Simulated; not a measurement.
# TiTeS (P3m1) in the unnamed code: band structure with HSE06

Aim: the band structure of TiTeS with HSE06.

Program: the unnamed code. These are calculated values, not measurements. Logs are shortened: lines on timing, memory, paths and dates and some standing lists are left out, and cuts for length are marked.

## Step 1: The structure

Symmetry: P3m1, No. 156, trigonal system. Conventional cell: a = 3.604 Å, b = 3.604 Å, c = 6.526 Å, α = 90.00°, β = 90.00°, γ = 120.00°. Te (site symmetry 3m) is surrounded by 3 Ti at 2.80 Å. Around Ti (site symmetry 3m) lie 3 S at 2.41 Å. S (site symmetry 3m) is surrounded by 3 Ti at 2.41 Å.

The cell comes from a database or a generator and needn't be the stable form of this composition.

## Step 2: Band structure, HSE06

The input, input:

```
crystal:
  lattice:
    - [3.6035012298, 0.0, 0.0]
    - [-1.8017506149, 3.1207236076, 0.0]
    - [0.0, 0.0, 6.5255863808]
  atoms:
    - { symbol: Te, position: [0.0, 0.0, 0.7470097] }
    - { symbol: Ti, position: [0.3333333333, 0.6666666667, 0.03326523] }
    - { symbol: S, position: [0.6666666667, 0.3333333333, 0.21972407] }
hamiltonian:
  xc: hse06
  pseudopotentials: { kind: paw }
kpoints:
  mp_grid: { grid: [6, 6, 4] }
  band_path:
    path:
      - [[0.0, 0.0, 0.0], [0.5, 0.0, 0.0], [0.3333333333, 0.3333333333, 0.0], [0.0, 0.0, 0.0], [0.0, 0.0, 0.5], [0.5, 0.0, 0.5], [0.3333333333, 0.3333333333, 0.5], [0.0, 0.0, 0.5]]
      - [[0.5, 0.0, 0.5], [0.5, 0.0, 0.0]]
      - [[0.3333333333, 0.3333333333, 0.0], [0.3333333333, 0.3333333333, 0.5]]
    npoints: 4
scf:
  occupations: { method: fermi_dirac, width: 0.05 }
  n_extra_bands: 7
output:
  forces: true
  stress: true
  eigenvalues: true
  fatbands: false
```

Potentials or basis: unnamed-code PAW.

What it wrote:

```text
Warning: output.stress: scf.convergence.dr2_threshold = 1e-7 eV (the SCF's general default) is looser than the 3e-10 eV advised for a printed stress (1e-10 eV for each atom of the cell: 3). What an SCF threshold leaves in a stress goes as its square root, and in the free energy as the threshold itself, and one threshold admits the most on a small cell: of the crystals measured, under no hybrid functional and no lock of the moments, on runs that ended without the residual-converged pass, on stresses that held no estimate of that error, the worst erred by over 100 MPa in a component at 1e-7 eV an atom and by under 5 at 1e-10. Set scf.convergence.dr2_threshold to 3e-10 eV or tighter. The threshold is an SCF's pass mark: one that does not reach it within its budget of iterations ends unconverged, or closes short of it on a stop that the run arms, and scf.convergence.dr2_threshold's page says what that costs each kind of run
Warning: output.stress: scf.exx.energy_threshold = 1e-6 eV is looser than the 3e-8 eV advised for a stress under a hybrid functional (1e-8 eV for each atom of the cell: 3). Every SCF of the exchange loop can meet its threshold on dr2 while the loop round them stops early: no threshold on dr2 bounds what that leaves in the stress. Set scf.exx.energy_threshold to 3e-8 eV or tighter. The threshold is the loop's pass mark: a loop that does not reach it within its budget of cycles ends unconverged, and scf.exx.energy_threshold's page has the law
scf.n_extra_bands = 7 over 17 filled bands (N_el = 34.0): the run solves 24 bands
GPUs: using 1 of 1 available (devices: 1).
Engine: dft, x86_64-unknown-linux-gnu
Pseudopotentials: kind: paw
Pseudopotential: Te, paw, valence charge 16, recommended cutoff 420 eV (normal), Te.paw
Pseudopotential: Ti, paw, valence charge 12, recommended cutoff 420 eV (normal), Ti.paw
Pseudopotential: S, paw, valence charge 6, recommended cutoff 420 eV (normal), S.paw
Functional definition: HSE06
  parameter a = 0.25
  parameter omega = 0.11/bohr
  exchange = pbe_x - a*pbe_x_sr(omega) + a*exact_x_sr(omega)
  correlation = pbe_c
device memory: the entry about to start is reckoned to put 0.8 GiB on a device that reports 53.3 GiB free (of which the cap on the GPU budget leaves the run 18.0 GiB)
GPU FFT provider: cuFFT
GPU libraries: cuBLAS 13.8.2, cuFFT 12.4.0, cuSOLVER 12.3.4
Crystal: 3 atoms, lattice volume = 73.384 Å³
Basis set: ecut = 420 eV, 1401 PW (Γ), exchange–correlation on 50×50×90 points (8 copies of the dense FFT grid, shifted against one another)
Bands: 24, of which v1, the nominal top of the filled ones, is band 17 counted from 1 (16 counted from 0)
Symmetry: 6 space group operations
Space group: P3m1 (ITA 156), of the structure as read, at distance tolerance 4.2e-5 Å
k-points: 24 of 144 (time reversal used)
Non-local potential: Te, projectors of the file, l = 0: 2, l = 1: 2, l = 2: 2, l = 3: 2
Non-local potential: Ti, projectors of the file, l = 0: 3, l = 1: 2, l = 2: 3, l = 3: 1
Non-local potential: S, projectors of the file, l = 0: 2, l = 1: 2, l = 2: 2
PAW form: soft (Blöchl's): semilocal exchange-correlation on the pseudo side does not see the compensation charge
PAW frozen core: Te, regenerated for the run's functional, and the local potential with it (the file was generated under x = pbe(κ = 0.804, μ = 0.2195149727645171), c = pbe(β = 0.06672455060314922))
PAW frozen core: Ti, regenerated for the run's functional, and the local potential with it (the file was generated under x = pbe(κ = 0.804, μ = 0.2195149727645171), c = pbe(β = 0.06672455060314922))
PAW frozen core: S, regenerated for the run's functional, and the local potential with it (the file was generated under x = pbe(κ = 0.804, μ = 0.2195149727645171), c = pbe(β = 0.06672455060314922))
PAW one-centre angular grid: Te, 590 points (default); XC on 64 Gauss nodes
PAW one-centre angular grid: Ti, 590 points (default); XC on 64 Gauss nodes
PAW one-centre angular grid: S, 110 points (default); XC on 64 Gauss nodes
Initial density: superposition of atomic densities (neutral atoms: chi_scale 0, normalization atom), corrected by the library's trained network
Initial wavefunctions: pseudopotential atomic-orbital guess
GPU buffer pool allocated for 28125 grid points (all kernels)
GPU transforms: local potential and band sums: pruned to the plane-wave sphere, on 25×25×45
Functional: x = pbe(κ = 0.804, μ = 0.2195149727645171), c = pbe(β = 0.06672455060314922), warm-up for x = pbe(κ = 0.804, μ = 0.2195149727645171) + 0.25 (exact − pbe) at short range (hse, ω = 0.20786987370883472 Å⁻¹), c = pbe(β = 0.06672455060314922); HSE06 as pw.x's `hse` composes it (authors' and Libxc's form: `xc: wpbeh`)
SCF iter   1: F=—  HF=-10384.770807 eV  |F-HF|=—  |Δ(HF+E_count)|=         —  Δρ=2.86e-3  dr2=1.72e-2  ethr=1.77e-3  ⟨swp⟩=9.8  Hψ=2488  notcnv=0
preconditioner: auto → Kerker (q_TF=auto, 2.400 Å⁻¹)  [metal: Δε(μ)=0.068 eV  Ē_g=8.166 eV  σ=0.050 eV  W_gap=0.33  n_scr=22 (ndim 8)  ℏωp=17.3 eV  f_vac=0.043  D(μ)=1.49/eV (n_scr^D=2)]
SCF iter   2: F=—  HF=-10384.769690 eV  |F-HF|=—  |Δ(HF+E_count)|=   1.12e-3  Δρ=1.65e-3  dr2=6.40e-3  ethr=5.05e-5  ⟨swp⟩=5.1  Hψ=1254  notcnv=0  defer=29
SCF iter   3: F=—  HF=-10384.769251 eV  |F-HF|=—  |Δ(HF+E_count)|=   4.39e-4  Δρ=1.44e-3  dr2=3.61e-3  ethr=1.88e-5  ⟨swp⟩=4.6  Hψ=1445  notcnv=0  defer=9
SCF iter   4: F=—  HF=-10384.768892 eV  |F-HF|=—  |Δ(HF+E_count)|=   3.59e-4  Δρ=4.32e-4  dr2=3.98e-4  ethr=1.06e-5  ⟨swp⟩=3.2  Hψ=1184  notcnv=0  defer=2
SCF iter   5: F=—  HF=-10384.768821 eV  |F-HF|=—  |Δ(HF+E_count)|=   7.16e-5  Δρ=1.80e-4  dr2=8.90e-5  ethr=1.17e-6  ⟨swp⟩=3.2  Hψ=1141  notcnv=0
SCF iter   6: F=—  HF=-10384.768823 eV  |F-HF|=—  |Δ(HF+E_count)|=   2.00e-6  Δρ=8.60e-5  dr2=1.35e-5  ethr=2.62e-7  ⟨swp⟩=2.8  Hψ=1045  notcnv=0
iter 7 solved again at ethr=2.62e-9 eV; its pass at ethr=3.98e-8 eV (dr2=8.92e-7 eV) is discarded
SCF iter   7: F=—  HF=-10384.768832 eV  |F-HF|=—  |Δ(HF+E_count)|=   9.39e-6  Δρ=2.89e-5  dr2=9.58e-7  ethr=2.62e-9  ⟨swp⟩=3.2  Hψ=2359  notcnv=0
[... 43 lines left out ...]
SCF iter   7: F=—  HF=-10389.297551 eV  |F-HF|=—  |Δ(HF+E_count)|=  5.91e-10  Δρ=8.03e-7  dr2=1.97e-9  ethr=3.69e-11  ⟨swp⟩=4.3  Hψ=1102  notcnv=0  defer=12
SCF iter   8: F=-10389.297551 eV  HF=-10389.297551 eV  |F-HF|=4.17e-10  |Δ(HF+E_count)|=  2.73e-10  Δρ=4.74e-7  dr2=5.95e-10  ethr=4.81e-12  ⟨swp⟩=3.7  Hψ=1191  notcnv=0  defer=6
SCF 3 converged in 8 iterations: F = -10389.297551 eV  dr2 = 5.95e-10
  Residual-converged pass: ⟨swp⟩=3.5  Hψ=1411  notcnv=0  max |occ|·‖R‖ = 2.7e-7 eV (tolerance 2.7e-7 eV)  dr2=6.04e-10  dr2_onsite=2.45e-11  max |Δocc| = 1.0e-12
hybrid outer 2: dexx = +1.544e-6 eV, tail = 3.05e-8 eV, Δε = 5.48e-3 eV (about 1.23e-4 eV left of the loop's levels), ΔF = 1.17e-2 eV/Å (tail 1.25e-3)
GPU FFT provider: cuFFT
GPU libraries: cuBLAS 13.8.2, cuFFT 12.4.0, cuSOLVER 12.3.4
GPU buffer pool allocated for 28125 grid points (all kernels)
GPU transforms: local potential and band sums: pruned to the plane-wave sphere, on 25×25×45
Exchange kernel: α = 0.2500, screened, ω = 0.2079 Å⁻¹, Wigner–Seitz truncation, v(0) = 1046.2970 eV·Å³, q-mesh 6×6×4, nearest image of the exchange supercell L = 21.62 Å, pair-density grid 18×18×30, without the augmentation charges, whose exchange is taken in its separable form by FFT convolution over the k-point mesh (sized by the pseudopotential files, 24×24×45 at the most), smooth part of the exact exchange by density-matrix convolution in up to 4.96 GiB of GPU memory as planned if the GPU has room (build and FFT work areas not counted)
Frozen-core exchange: fock
SCF iter   1: F=—  HF=-10389.297550 eV  |F-HF|=—  |Δ(HF+E_count)|=         —  Δρ=2.30e-6  dr2=6.90e-9  ethr=4.49e-10  ⟨swp⟩=6.7  Hψ=1519  notcnv=0
SCF iter   2: F=—  HF=-10389.297550 eV  |F-HF|=—  |Δ(HF+E_count)|=  8.13e-10  Δρ=1.55e-6  dr2=2.18e-9  ethr=1.88e-11  ⟨swp⟩=3.3  Hψ=1059  notcnv=0  defer=7
SCF iter   3: F=—  HF=-10389.297550 eV  |F-HF|=—  |Δ(HF+E_count)|=  5.09e-11  Δρ=9.80e-7  dr2=1.14e-9  ethr=6.34e-12  ⟨swp⟩=3.6  Hψ=1123  notcnv=0  defer=5
SCF iter   4: F=-10389.297550 eV  HF=-10389.297550 eV  |F-HF|=1.35e-10  |Δ(HF+E_count)|=  1.51e-10  Δρ=3.25e-7  dr2=1.69e-10  ethr=3.18e-12  ⟨swp⟩=3.5  Hψ=1049  notcnv=0  defer=2
SCF 4 converged in 4 iterations: F = -10389.297550 eV  dr2 = 1.69e-10
  Residual-converged pass: ⟨swp⟩=3.9  Hψ=1379  notcnv=0  max |occ|·‖R‖ = 2.7e-7 eV (tolerance 2.7e-7 eV)  dr2=1.81e-10  dr2_onsite=1.18e-11  max |Δocc| = 2.9e-13
hybrid outer 3: dexx = +2.103e-9 eV, tail = 3.79e-10 eV, Δε = 1.01e-4 eV (about 1.26e-5 eV left of the loop's levels), ΔF = 2.49e-4 eV/Å (tail 1.75e-4)
device memory: the entry about to start is reckoned to put 0.5 GiB on a device that reports 14.0 GiB free
NSCF: frozen V_eff on 39 k-points, pencils in batches of 32, up to order 108
hybrid SCF converged: 3 outer / 21 inner (+11 warm-up), last move |dexx| = 2.10e-9 eV, tail = 3.79e-10 eV
Stability not checked: this state was not tested for a lower state beside it, because the functional holds exact exchange (a hybrid, or Hartree-Fock), whose exchange loop this test does not read (fock_operator; see scf.lower_state_search)
Free energy (F): -10389.297550 eV
Frozen-core exchange: fock
Harris-Foulkes:  -10389.297550 eV  (|F-HF|=1.35e-10)
Internal energy: -10389.286179 eV  (E = F + TS)
E sigma→0 (E₀):  -10389.291865 eV
Entropy (-TS):   -0.011371 eV (-3.790 meV/atom)
Fermi energy:    8.906743 eV
--- Per-component energies (eV) ---
  E_band       = -547.900281
  E_kinetic    = 558.089194
  E_local      = -2937.444412  (includes V_loc(G=0)·N_el)
  E_nonlocal   = -278.982462
  E_hartree    = 1522.324958
  E_xc         = -257.590018
  E_vxc        = -252.545418  (∫ρ·V_xc dr)
  E_exx        = -95.940983  (= α·E_x^exact, valence–valence)
  E_paw        = -6279.368190  (= ΣΔE_a)
  E_vpaw       = -489.785043  (= ΣTr[D̂ρ^β])
  E_aug_tail   = -0.000081  (compensation charges beyond the density's cutoff)
  E_ewald      = -2619.928189
  E_core_change = -0.445996  (= ΣΔE_core)
  E_smearing   = -0.011371  (= −TS)
  E_closure    = -0.000000  (closes the sum)
  Σ components = -10389.297550   (vs F -10389.297550, Δ=1.82e-12)
--- Forces (eV/Å), atoms counted from 1 ---
  atom   1  Te    -0.00000000    -0.00000000     0.28116161
  atom   2  Ti    -0.00000000     0.00000000    -0.18004332
  atom   3  S     -0.00000000     0.00000000    -0.10114289
  max |Σ_I F_I| component: 2.46e-5 eV/Å
--- Stress (GPa, compression-positive) ---
       -1.325931      -0.000000      -0.000000
       -0.000000      -1.325931      -0.000000
       -0.000000      -0.000000      -0.744597
  P = ⅓ Tr σ = -1.1322 GPa (-11.322 kbar)
--- Band table (eV; the first three rows and the last of 24) ---
  k-point 0: bands = ["-54.3008", "-30.6522", "-30.6522", "-30.5867", "-30.5867", "-30.5664", "-28.8952", "-28.8952", "-28.8673", "-6.8179", "-4.5871", "2.4289", "4.6712", "4.6712", "7.1344", "9.0399", "9.0399", "9.5106", "9.5106", "10.1438", "12.4385", "12.4385", "13.6023", "15.5717"]
  k-point 1: bands = ["-54.3008", "-30.6522", "-30.6522", "-30.5867", "-30.5867", "-30.5664", "-28.8952", "-28.8952", "-28.8674", "-6.7739", "-4.6944", "2.8755", "4.6768", "4.6768", "6.3311", "9.0272", "9.0272", "9.4725", "9.4725", "10.3001", "12.5286", "12.5286", "13.9762", "16.0784"]
  k-point 2: bands = ["-54.3008", "-30.6522", "-30.6522", "-30.5867", "-30.5867", "-30.5664", "-28.8952", "-28.8952", "-28.8674", "-6.7264", "-4.8025", "3.5536", "4.6824", "4.6824", "5.3791", "9.0138", "9.0138", "9.4369", "9.4369", "10.3946", "12.6191", "12.6191", "14.3043", "16.7263"]
  k-point 23: bands = ["-54.2930", "-30.6448", "-30.6400", "-30.5954", "-30.5933", "-30.5572", "-28.9616", "-28.9582", "-28.8404", "-5.7204", "-2.8086", "3.0980", "3.5129", "3.5220", "4.6439", "5.6617", "5.8271", "9.9622", "10.0117", "10.0299", "11.3872", "12.5444", "15.3070", "15.3781"]
```

It took 1.9 min on 1 × NVIDIA H100 80GB HBM3 with 2 threads of AMD EPYC 7R13 (Zen 3), shared host; peak memory 3.2 GiB.

What came out:

```
Free energy            : -10389.2976 eV
Pressure               : -1.1 GPa
Largest force          : 0.281 eV/Å
Band gap on the k mesh : none (metal or under the smearing width)
```

Forces in eV/Å, atoms in the order of the input:
```
Te   0.000  0.000  0.281
Ti   0.000  0.000 -0.180
S    0.000  0.000 -0.101
```

Levels at the corners of the path, in eV from the Fermi level:
```
point  band 15  band 16  band 17  band 18  band 19  band 20
    Γ    -1.77     0.13     0.13     0.60     0.60     1.24
    M    -4.20    -3.22    -1.67     0.07     1.39     1.71
    K    -3.92    -3.85    -3.19     1.13     1.16     1.45
    Γ    -1.77     0.13     0.13     0.60     0.60     1.24
    A    -3.53     0.11     0.11     0.53     0.53     1.49
    L    -3.89    -2.66    -1.56    -0.05     1.39     1.65
    H    -4.26    -3.25    -3.08     1.06     1.10     1.12
    A    -3.53     0.11     0.11     0.53     0.53     1.49
    L    -3.89    -2.66    -1.56    -0.05     1.39     1.65
    M    -4.20    -3.22    -1.67     0.07     1.39     1.71
    K    -3.92    -3.85    -3.19     1.13     1.16     1.45
    H    -4.26    -3.25    -3.08     1.06     1.10     1.12
```

Caveat: spin-orbit coupling is left out, which moves the levels of the heavy elements; this functional lacks dispersion, which binds the layers, so the pressure and a relaxed spacing across them are unreliable; the PAW data sets come from PBE, with cores solved anew for the run's functional, which leaves a small shift of forces and pressure; the thresholds are loose for stress.
